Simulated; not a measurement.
# ZnCdO2 (P1): convergence with k mesh

Aim: find how far k mesh must go before the results for ZnCdO2 settle, at r2SCAN. This setting moves, with any that are tied to it; all else stays.

Everything below comes from runs of the program. Logs are shortened: lines on timing, memory, paths and dates and some standing lists are left out, and cuts for length are marked.

## (1) The cell of the first run

The typed cell holds 4 atoms: a = 3.446 Å, b = 3.446 Å, c = 5.705 Å, α = 90.00°, β = 90.00°, γ = 120.00°.

The cell comes from a database or a generator and needn't be the stable form of this composition.

The cell isn't the ideal one: atoms moved at random, drawn with an rms of 0.05 Å.

## (2) With k mesh 3 × 3 × 2

File input.yaml:

```yaml
crystal:
  lattice:
    - [3.4464314246, 0.0, 0.0]
    - [-1.7232157123, 2.9846971661, 0.0]
    - [0.0, 0.0, 5.705266]
  atoms:
    - { symbol: Cd, position: [0.66296, 0.339812, 0.487142] }
    - { symbol: Zn, position: [-0.010205, -0.008669, 1.001153] }
    - { symbol: O, position: [-0.001496, -0.01153, 0.645114] }
    - { symbol: O, position: [0.654641, 0.33395, 0.10377] }
hamiltonian:
  xc: r2scan
  pseudopotentials: { kind: paw }
kpoints:
  mp_grid: { grid: [3, 3, 2] }
scf:
  occupations: { method: gaussian, width: 0.1 }
output:
  forces: true
  stress: true
  eigenvalues: true
```

Potentials or basis: built-in PAW.

The run is started by

```console
dft run input.yaml --threads 2 --pin off --max-ram 5632MiB --backend cpu --events-out ev --progress --plain --runs-dir out
```

It took 3.6 s on 2 threads of Arm Neoverse V2, shared host; peak memory 0.45 GiB.

What came out:

| Item | Value |
| --- | --- |
| Free energy | -12731.0212 eV |
| Pressure | -5.4 GPa |
| Largest force | 0.750 eV/Å |
| Band gap on the k mesh | 0.31 eV, direct |

## (3) With k mesh 4 × 4 × 2

Changes to input.yaml since step 2:

```diff
@@ -14,3 +14,3 @@
 kpoints:
-  mp_grid: { grid: [3, 3, 2] }
+  mp_grid: { grid: [4, 4, 2] }
 scf:
```

Potentials or basis: built-in PAW.

The run is started by

```console
dft run input.yaml --threads 2 --pin off --max-ram 5632MiB --backend cpu --events-out ev --progress --plain --runs-dir out
```

Run time: 4.8 s. Hardware: 2 threads of Arm Neoverse V2, shared host; peak memory 0.48 GiB.

Results:

| Item | Value |
| --- | --- |
| Free energy | -12731.1005 eV |
| Pressure | -5.6 GPa |
| Largest force | 0.729 eV/Å |
| Band gap on the k mesh | 0.33 eV, direct |

## (4) With k mesh 4 × 4 × 3

Changes to input.yaml since step 3:

```diff
@@ -14,3 +14,3 @@
 kpoints:
-  mp_grid: { grid: [4, 4, 2] }
+  mp_grid: { grid: [4, 4, 3] }
 scf:
```

The run is started by

```console
dft run input.yaml --threads 2 --pin off --max-ram 5632MiB --backend cpu --events-out ev --progress --plain --runs-dir out
```

It took 5.8 s on 2 threads of Arm Neoverse V2, shared host; peak memory 0.49 GiB.

What came out:

* Free energy: -12731.1072 eV
* Pressure: -5.6 GPa
* Largest force: 0.726 eV/Å
* Band gap on the k mesh: 0.33 eV, direct

## (5) With k mesh 5 × 5 × 3

Changes to input.yaml since step 4:

```diff
@@ -14,3 +14,3 @@
 kpoints:
-  mp_grid: { grid: [4, 4, 3] }
+  mp_grid: { grid: [5, 5, 3] }
 scf:
```

The run is started by

```console
dft run input.yaml --threads 2 --pin off --max-ram 5632MiB --backend cpu --events-out ev --progress --plain --runs-dir out
```

Run time: 7.8 s. Hardware: 2 threads of Arm Neoverse V2, shared host; peak memory 0.51 GiB.

What came out:

| Item | Value |
| --- | --- |
| Free energy | -12731.1216 eV |
| Pressure | -5.6 GPa |
| Largest force | 0.723 eV/Å |
| Band gap on the k mesh | 0.34 eV, direct |

## (6) With k mesh 7 × 7 × 4

Changes to input.yaml since step 5:

```diff
@@ -14,3 +14,3 @@
 kpoints:
-  mp_grid: { grid: [5, 5, 3] }
+  mp_grid: { grid: [7, 7, 4] }
 scf:
```

Potentials or basis: built-in PAW.

The run is started by

```console
dft run input.yaml --threads 2 --pin off --max-ram 5632MiB --backend cpu --events-out ev --progress --plain --runs-dir out
```

Run time: 16 s. Hardware: 2 threads of Arm Neoverse V2, shared host; peak memory 0.58 GiB.

The run converged. Its results:

* Free energy: -12731.1283 eV
* Pressure: -5.6 GPa
* Largest force: 0.722 eV/Å
* Band gap on the k mesh: 0.34 eV, direct

## (7) With k mesh 8 × 8 × 4

Changes to input.yaml since step 6:

```diff
@@ -14,3 +14,3 @@
 kpoints:
-  mp_grid: { grid: [7, 7, 4] }
+  mp_grid: { grid: [8, 8, 4] }
 scf:
```

The run is started by

```console
dft run input.yaml --threads 2 --pin off --max-ram 5632MiB --backend cpu --events-out ev --progress --plain --runs-dir out
```

Run time: 21 s. Hardware: 2 threads of Arm Neoverse V2, shared host; peak memory 0.62 GiB.

The run converged. Its results:

* Free energy: -12731.1289 eV
* Pressure: -5.6 GPa
* Largest force: 0.722 eV/Å
* Band gap on the k mesh: 0.35 eV, direct

## (8) With k mesh 10 × 10 × 6

Changes to input.yaml since step 7:

```diff
@@ -14,3 +14,3 @@
 kpoints:
-  mp_grid: { grid: [8, 8, 4] }
+  mp_grid: { grid: [10, 10, 6] }
 scf:
```

The run is started by

```console
dft run input.yaml --threads 2 --pin off --max-ram 5632MiB --backend cpu --events-out ev --progress --plain --runs-dir out
```

Run time: 46 s. Hardware: 2 threads of Arm Neoverse V2, shared host; peak memory 0.87 GiB.

The run converged. Its results:

- Free energy: -12731.1297 eV
- Pressure: -5.6 GPa
- Largest force: 0.722 eV/Å
- Band gap on the k mesh: 0.35 eV, direct

## (9) With k mesh 12 × 12 × 7

Changes to input.yaml since step 8:

```diff
@@ -14,3 +14,3 @@
 kpoints:
-  mp_grid: { grid: [10, 10, 6] }
+  mp_grid: { grid: [12, 12, 7] }
 scf:
```

Potentials or basis: built-in PAW.

The run is started by

```console
dft run input.yaml --threads 2 --pin off --max-ram 5632MiB --backend cpu --events-out ev --progress --plain --runs-dir out
```

Wall time 78 s (2 threads of Arm Neoverse V2, shared host); peak memory 1.1 GiB.

The run converged. Its results:

```yaml
Free_energy: -12731.1299 eV
Pressure: -5.6 GPa
Largest_force: 0.722 eV/Å
Band_gap_on_the_k_mesh: 0.35 eV, direct
```

## (10) With k mesh 15 × 15 × 8

Changes to input.yaml since step 9:

```diff
@@ -14,3 +14,3 @@
 kpoints:
-  mp_grid: { grid: [12, 12, 7] }
+  mp_grid: { grid: [15, 15, 8] }
 scf:
```

Potentials or basis: built-in PAW.

The run is started by

```console
dft run input.yaml --threads 2 --pin off --max-ram 5632MiB --backend cpu --events-out ev --progress --plain --runs-dir out
```

Log:

```text
Warning: RAYON_NUM_THREADS=2 ignored (pool sized by the plan → 2); use --threads N
Engine: dft, aarch64-unknown-linux-gnu
Pseudopotentials: kind: paw
Pseudopotential: Cd, paw, valence charge 20, recommended cutoff 500 eV (meta_gga), Cd.paw
Pseudopotential: Zn, paw, valence charge 12, recommended cutoff 500 eV (meta_gga), Zn.paw
Pseudopotential: O, paw, valence charge 6, recommended cutoff 500 eV (meta_gga), O.paw
Functional definition: r2SCAN
  parameter k0 = 0.174
  parameter k1 = 0.065
  parameter a1 = 4.9479
  exchange = r2scan_x(k0 = k0, k1 = k1, a1 = a1)
  correlation = r2scan_c
Crystal: 4 atoms, lattice volume = 58.688 Å³
Basis set: ecut = 500 eV, 1521 PW (Γ), exchange–correlation on 108×108×180 points (64 copies of the dense FFT grid, shifted against one another)
Bands: 27, of which v1, the nominal top of the filled ones, is band 22 counted from 1 (21 counted from 0)
Symmetry: 1 space group operations
Space group: P1 (ITA 1), of the structure as read, at distance tolerance 3.9e-5 Å
k-points: 901 of 1800 (time reversal used)
Non-local potential: Cd, projectors of the file, l = 0: 3, l = 1: 2, l = 2: 2, l = 3: 1
Non-local potential: Zn, projectors of the file, l = 0: 2, l = 1: 2, l = 2: 3, l = 3: 1
Non-local potential: O, projectors of the file, l = 0: 2, l = 1: 2, l = 2: 1
PAW form: soft (Blöchl's): semilocal exchange-correlation on the pseudo side does not see the compensation charge
PAW frozen core: Cd, regenerated for the run's functional (the file was generated under x = pbe(κ = 0.804, μ = 0.2195149727645171), c = pbe(β = 0.06672455060314922))
PAW frozen core: Zn, regenerated for the run's functional (the file was generated under x = pbe(κ = 0.804, μ = 0.2195149727645171), c = pbe(β = 0.06672455060314922))
PAW frozen core: O, regenerated for the run's functional (the file was generated under x = pbe(κ = 0.804, μ = 0.2195149727645171), c = pbe(β = 0.06672455060314922))
PAW one-centre angular grid: Cd, 590 points (default); XC on 160 Gauss nodes
PAW one-centre angular grid: Zn, 590 points (default); XC on 261 of its mesh's 2673 points in the sphere
PAW one-centre angular grid: O, 302 points (default); XC on 160 Gauss nodes
Initial density: superposition of atomic densities (neutral atoms: chi_scale 0, normalization atom), corrected by the library's trained network
Initial wavefunctions: pseudopotential atomic-orbital guess
Functional: x = r2scan, c = r2scan; τ floored in thin density (d = 2e-4 eV/Å³)
SCF iter   1: F=—  HF=-12731.105542 eV  |F-HF|=—  |Δ(HF+E_count)|=         —  Δρ=1.51e-2  dr2=8.29e-2  dr2_τ=9.58e-2  ethr=1.77e-3  ⟨swp⟩=5.2  Hψ=96724  notcnv=0
preconditioner: auto → Resta (q_TF=auto, 2.600 Å⁻¹)  ε∞=5.6  [insulator: Δε(μ)=0.483 eV  Ē_g=13.613 eV  σ=0.100 eV  W_gap=1.00  n_scr=22 (ndim 8)  ℏωp=29.1 eV  f_vac=0.079  D(μ)=0.00/eV (n_scr^D=0)  ε∞_Penn≈5.6]
SCF iter   2: F=—  HF=-12731.131270 eV  |F-HF|=—  |Δ(HF+E_count)|=   2.57e-2  Δρ=5.03e-3  dr2=9.48e-3  dr2_τ=1.58e-3  ethr=1.88e-4  ⟨swp⟩=2.0  Hψ=50457  notcnv=0  defer=900
SCF iter   3: F=—  HF=-12731.130392 eV  |F-HF|=—  |Δ(HF+E_count)|=   8.78e-4  Δρ=3.77e-3  dr2=4.33e-3  dr2_τ=3.39e-4  ethr=2.16e-5  ⟨swp⟩=2.0  Hψ=32865  notcnv=0  defer=900
SCF iter   4: F=—  HF=-12731.129894 eV  |F-HF|=—  |Δ(HF+E_count)|=   4.98e-4  Δρ=6.04e-4  dr2=2.72e-4  dr2_τ=5.36e-5  ethr=9.83e-6  ⟨swp⟩=2.1  Hψ=30412  notcnv=0  defer=900
SCF iter   5: F=—  HF=-12731.129898 eV  |F-HF|=—  |Δ(HF+E_count)|=   4.05e-6  Δρ=2.98e-4  dr2=3.20e-5  dr2_τ=3.54e-6  ethr=6.17e-7  ⟨swp⟩=2.0  Hψ=39984  notcnv=0  defer=900
SCF iter   6: F=—  HF=-12731.129930 eV  |F-HF|=—  |Δ(HF+E_count)|=   3.18e-5  Δρ=1.11e-4  dr2=8.61e-6  dr2_τ=6.11e-7  ethr=7.28e-8  ⟨swp⟩=2.0  Hψ=39848  notcnv=0  defer=900
SCF iter   7: F=—  HF=-12731.129928 eV  |F-HF|=—  |Δ(HF+E_count)|=   1.29e-6  Δρ=4.22e-5  dr2=9.18e-7  dr2_τ=1.10e-7  ethr=1.96e-8  ⟨swp⟩=2.0  Hψ=38751  notcnv=0  defer=900
SCF iter   8: F=—  HF=-12731.129928 eV  |F-HF|=—  |Δ(HF+E_count)|=   7.62e-8  Δρ=1.70e-5  dr2=1.52e-7  dr2_τ=1.72e-8  ethr=2.09e-9  ⟨swp⟩=2.0  Hψ=39769  notcnv=0  defer=900
SCF iter   9: F=-12731.129928 eV  HF=-12731.129928 eV  |F-HF|=1.70e-9  |Δ(HF+E_count)|=   3.06e-8  Δρ=5.77e-6  dr2=1.89e-8  dr2_τ=6.30e-10  ethr=2.27e-10  ⟨swp⟩=8.2  Hψ=100911  notcnv=0
SCF 1 converged in 9 iterations: F = -12731.129928 eV  dr2 = 1.89e-8
SCF converged after 9 iterations
Free energy (F): -12731.129928 eV
Harris-Foulkes:  -12731.129928 eV  (|F-HF|=1.70e-9)
Internal energy: -12731.129922 eV  (E = F + TS)
E sigma→0 (E₀):  -12731.129925 eV
Entropy (-TS):   -0.000006 eV (-0.002 meV/atom)
Fermi energy:    7.490256 eV
--- Per-component energies (eV) ---
  E_band       = -474.112657
  E_kinetic    = 984.174007
  E_local      = -5824.048569  (includes V_loc(G=0)·N_el)
  E_nonlocal   = 754.890363
  E_hartree    = 2569.747044
  E_xc         = -436.118275
  E_vxc        = -506.608913  (∫ρ·V_xc dr)
  E_paw        = -6282.019034  (= ΣΔE_a)
  E_vpaw       = -1055.539938  (= ΣTr[D̂ρ^β])
  E_aug_tail   = 0.001930  (compensation charges beyond the density's cutoff)
  E_vtau       = 33.521262  (kinetic-family band-sum trace: ∫τ·v_τ [+ j·A + Jᵃ·Aᵃ] dr)
  E_ewald      = -4496.946115
  E_core_change = -0.811271  (= ΣΔE_core)
  E_smearing   = -0.000006  (= −TS)
  E_closure    = 0.000000  (closes the sum)
  Σ components = -12731.129928   (vs F -12731.129928, Δ=0.00e0)
--- Forces (eV/Å), atoms counted from 1 ---
  atom   1  Cd     0.19742369    -0.36056723     0.43107888
  atom   2  Zn    -0.04364180     0.09631229    -0.56296609
  atom   3  O     -0.24704990     0.38522754     0.55896103
  atom   4  O      0.09327770    -0.12096910    -0.42701633
  max |Σ_I F_I| component: 5.75e-5 eV/Å
--- Stress (GPa, compression-positive) ---
       -6.654252       0.921051      -0.239901
        0.921051      -4.041038       0.721329
       -0.239902       0.721329      -6.051194
  P = ⅓ Tr σ = -5.5822 GPa (-55.822 kbar)
--- Band table (eV; the first three rows and the last of 901) ---
  k-point 0: bands = ["-95.6252", "-55.8336", "-55.8135", "-55.7839", "-10.9284", "-10.3537", "0.1364", "0.2053", "0.3122", "0.8713", "0.8936", "1.8536", "1.8950", "2.3031", "2.6399", "2.6531", "2.8527", "6.3564", "6.4514", "7.0755", "7.2486", "7.3003", "7.6468", "12.2688", "14.7527", "19.9152", "20.0466"]
  k-point 1: bands = ["-95.6252", "-55.8336", "-55.8135", "-55.7839", "-10.9183", "-10.3636", "0.1361", "0.2042", "0.2810", "0.8696", "0.8913", "1.8547", "1.8966", "2.1286", "2.6422", "2.6529", "3.1390", "6.3804", "6.4685", "6.6799", "7.2303", "7.2771", "8.0751", "12.0716", "14.9462", "19.9038", "20.0405"]
  k-point 2: bands = ["-95.6252", "-55.8336", "-55.8135", "-55.7839", "-10.8922", "-10.3893", "0.1352", "0.1918", "0.2178", "0.8653", "0.8858", "1.8569", "1.8921", "1.9266", "2.6436", "2.6521", "3.6675", "6.1009", "6.4466", "6.5230", "7.1813", "7.2135", "8.7289", "11.5927", "15.4272", "19.2077", "19.8785"]
  k-point 900: bands = ["-95.6249", "-55.8385", "-55.8183", "-55.7832", "-10.5797", "-10.2321", "0.2668", "0.4531", "0.7623", "0.8401", "1.0376", "2.0131", "2.2384", "2.4726", "2.6451", "2.7128", "3.4278", "4.2478", "4.8531", "5.2882", "6.1477", "6.6026", "12.1737", "13.7557", "15.1131", "15.5353", "17.5318"]
```

It took 2.3 min on 2 threads of Arm Neoverse V2, shared host; peak memory 1.7 GiB.

Results:

```yaml
Free_energy: -12731.1299 eV
Pressure: -5.6 GPa
Largest_force: 0.722 eV/Å
Band_gap_on_the_k_mesh: 0.35 eV, direct
```

## (11) Result

```
     k mesh  energy less the tightest run, at zero smearing (meV/atom)  pressure (GPa)  largest force (eV/Å)  gap on the mesh (eV)  SCF cycles  CPU time (s)  peak memory (GiB)
  3 × 3 × 2                                                      27.26           -5.41                 0.750                 0.309           9           7.1               0.45
  4 × 4 × 2                                                       7.39           -5.58                 0.729                 0.332           9           9.3               0.48
  4 × 4 × 3                                                       5.70           -5.56                 0.726                 0.334           9            11               0.49
  5 × 5 × 3                                                       2.10           -5.58                 0.723                 0.340           9            15               0.51
  7 × 7 × 4                                                       0.40           -5.58                 0.722                 0.345           9            32               0.58
  8 × 8 × 4                                                       0.25           -5.58                 0.722                 0.345           9            41               0.62
10 × 10 × 6                                                       0.05           -5.58                 0.722                 0.346           9            91               0.87
12 × 12 × 7                                                       0.01           -5.58                 0.722                 0.346           9           150                1.1
15 × 15 × 8                                                       0.00           -5.58                 0.722                 0.347           9           270                1.7
```

Against the tightest run, the energy stays within 1 meV/atom from 7 × 7 × 4 on; the pressure stays within 0.1 GPa from 4 × 4 × 2 on; the largest force stays within 0.005 eV/Å from 4 × 4 × 3 on; the gap on the mesh stays within 0.01 eV from 5 × 5 × 3 on. Meshes of other sizes hit other points, so gaps and Fermi surfaces needn't settle smoothly. The tightest run that finished is the yardstick and may itself not be fully converged.

Caveats: odd divisions of the mesh miss points on the zone boundary, where band edges often lie, so the gap on the mesh can be too wide; the PAW data sets come from PBE, with cores solved anew for the run's functional, which leaves a small shift of forces and pressure.
